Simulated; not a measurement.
**CaMg (P-3m1): scan of the energy under strain from a Python script**

What does a strain cost in CaMg (P-3m1)? The task is a scan of the energy under strain, for CaMg (P-3m1).

All numbers are computed with the Python package of the program. Level of theory: DFT PBEsol, plane waves, PAW.

### Step 1. Starting point

Symmetry: P-3m1, No. 164, trigonal system. Conventional cell: a = 3.637 Å, b = 3.637 Å, c = 11.336 Å, α = 90.00°, β = 90.00°, γ = 120.00°. Ca (site symmetry 3m) is surrounded by 3 Mg at 3.48 Å and 9 Ca at 3.64 to 3.86 Å. Mg (site symmetry 3m) is surrounded by 9 Mg at 3.30 to 3.64 Å and 3 Ca at 3.48 Å.

No structure file is read: the coordinates are typed or built in the script.

### Step 2. The script

File camg.py:

```python
import warnings

import dft as az
import numpy as np

vectors0 = np.array([
    [3.636694, 0.0, 0.0],
    [-1.818347, 3.149469, 0.0],
    [0.0, 0.0, 11.335599],
])
sites = [
    ("Ca", (2 / 3, 1 / 3, 0.64302)),
    ("Ca", (1 / 3, 2 / 3, 0.35698)),
    ("Mg", (1 / 3, 2 / 3, 0.887458)),
    ("Mg", (2 / 3, 1 / 3, 0.112542)),
]


def build(cell):
    crystal = az.Crystal(lattice=az.Lattice.of(cell))
    for symbol, position in sites:
        crystal = crystal.atom(symbol, position)
    return crystal


def main() -> None:
    warnings.simplefilter("ignore", az.DeckWarning)

    values = np.linspace(-0.02, 0.02, 5)
    energies = []
    for d in values:
        strain = d / 2 * (np.ones((3, 3)) - np.eye(3))
        cell = vectors0 @ (np.eye(3) + strain)
        calculation = (
            build(cell).calculation()
            .functional("pbesol")
            .basis(470)
            .pseudopotentials("paw")
            .occupations("fermi_dirac", width=0.1)
            .kpoints(11, 11, 3)
            .stress()
        )
        report = calculation.run(threads=1).report
        energies.append(report["free_energy_ev"] / len(sites))
        s = report["stress_gpa"]
        print(f"d = {d:+.4f}  stress xx yy zz xy (GPa, compression positive): {s[0][0]:8.3f} {s[1][1]:8.3f} {s[2][2]:8.3f} {s[0][1]:8.3f}")
    energies = np.array(energies)

    for value, e in zip(values, energies):
        print(f"strain {value:7.3f}   E - Emin = {1000 * (e - energies.min()):9.3f} meV/atom")
    curvature = 2 * np.polyfit(values, energies, 3)[1]
    volume = abs(np.linalg.det(vectors0)) / len(sites)
    print(f"d2E/dd2 over the volume: {curvature / volume * 160.21766:.1f} GPa")


if __name__ == "__main__":
    main()
```

### Step 3. What the engine is handed

The engine receives this input (first run):

```yaml
crystal:
  lattice:
    - [3.636694, -0.03636694, -0.03636694]
    - [-1.8498416899999999, 3.1676524699999997, -0.013311219999999999]
    - [-0.11335599, -0.11335599, 11.335599]
  atoms:
    - { symbol: Ca, position: [0.6666666666666666, 0.3333333333333333, 0.64302] }
    - { symbol: Ca, position: [0.3333333333333333, 0.6666666666666666, 0.35698] }
    - { symbol: Mg, position: [0.3333333333333333, 0.6666666666666666, 0.887458] }
    - { symbol: Mg, position: [0.6666666666666666, 0.3333333333333333, 0.112542] }
basis:
  ecutwfc: 470.0
kpoints:
  mp_grid:
    grid: [11, 11, 3]
hamiltonian:
  xc: pbesol
  pseudopotentials:
    kind: paw
scf:
  occupations:
    method: fermi_dirac
    width: 0.1
output:
  stress: true
```

### Step 4. Running it

Run with:

```sh
$ python camg.py
```

What it wrote:

```text
d = -0.0200  stress xx yy zz xy (GPa, compression positive):   -0.334   -0.373   -0.786    0.241
d = -0.0100  stress xx yy zz xy (GPa, compression positive):   -0.345   -0.373   -0.811    0.123
d = +0.0000  stress xx yy zz xy (GPa, compression positive):   -0.361   -0.361   -0.819   -0.000
d = +0.0100  stress xx yy zz xy (GPa, compression positive):   -0.382   -0.336   -0.811   -0.125
d = +0.0200  stress xx yy zz xy (GPa, compression positive):   -0.407   -0.298   -0.787   -0.250
strain  -0.020   E - Emin =     1.438 meV/atom
strain  -0.010   E - Emin =     0.361 meV/atom
strain   0.000   E - Emin =     0.000 meV/atom
strain   0.010   E - Emin =     0.363 meV/atom
strain   0.020   E - Emin =     1.457 meV/atom
d2E/dd2 over the volume: 35.7 GPa
```

Wall time 2.3 min (1 thread of Arm Neoverse V1, shared host); peak memory 0.75 GiB.

### Step 5. Inputs of later runs

The engine's inputs for some of the other runs:

Run 3, against run 1:

```diff
@@ -3,3 +3,3 @@
-    - [3.636694, -0.03636694, -0.03636694]
-    - [-1.8498416899999999, 3.1676524699999997, -0.013311219999999999]
-    - [-0.11335599, -0.11335599, 11.335599]
+    - [3.636694, 0.0, 0.0]
+    - [-1.818347, 3.149469, 0.0]
+    - [0.0, 0.0, 11.335599]
```

Run 4, against run 1:

```diff
@@ -3,3 +3,3 @@
-    - [3.636694, -0.03636694, -0.03636694]
-    - [-1.8498416899999999, 3.1676524699999997, -0.013311219999999999]
-    - [-0.11335599, -0.11335599, 11.335599]
+    - [3.636694, 0.018183469999999997, 0.018183469999999997]
+    - [-1.8025996549999999, 3.1403772649999997, 0.0066556099999999984]
+    - [0.056677994999999995, 0.056677994999999995, 11.335599]
```

Run 5, against run 1:

```diff
@@ -3,3 +3,3 @@
-    - [3.636694, -0.03636694, -0.03636694]
-    - [-1.8498416899999999, 3.1676524699999997, -0.013311219999999999]
-    - [-0.11335599, -0.11335599, 11.335599]
+    - [3.636694, 0.03636694, 0.03636694]
+    - [-1.78685231, 3.13128553, 0.013311219999999999]
+    - [0.11335599, 0.11335599, 11.335599]
```

### Step 6. The runs side by side

From the records of these 5 runs:

```csv
run,strain,energy from run 3 (meV/atom),pressure (GPa),SCF cycles,CPU time (s)
1,-0.020,1.44,-0.50,7,32
2,-0.010,0.36,-0.51,7,32
3,0.000,0.00,-0.51,7,7.5
4,0.010,0.36,-0.51,7,31
5,0.020,1.46,-0.50,7,31
```

Energies are free energies F = E - TS of the smeared occupations. 

### Step 7. Outcome

```
                  quantity          value
curvature under the strain       35.7 GPa
             runs compared              5
           range of energy  1.46 meV/atom
      lowest point, strain          0.000
```

Against the unstrained cell the energy per atom changes by +1.44 meV at one end of the scan and +1.46 meV at the other, and its second derivative over the volume is 35.7 GPa. Notes:
- The curvature belongs to this strain pattern and to the cell's stress; it equals a single elastic constant only for simple patterns.
- In a metal a curvature from energy changes of a few meV or less hangs on mesh and smearing, in size and even in sign.
- The structure comes from a database of computed cells and needn't be a stable or known phase.
- The ions keep their fractional positions (clamped ions).
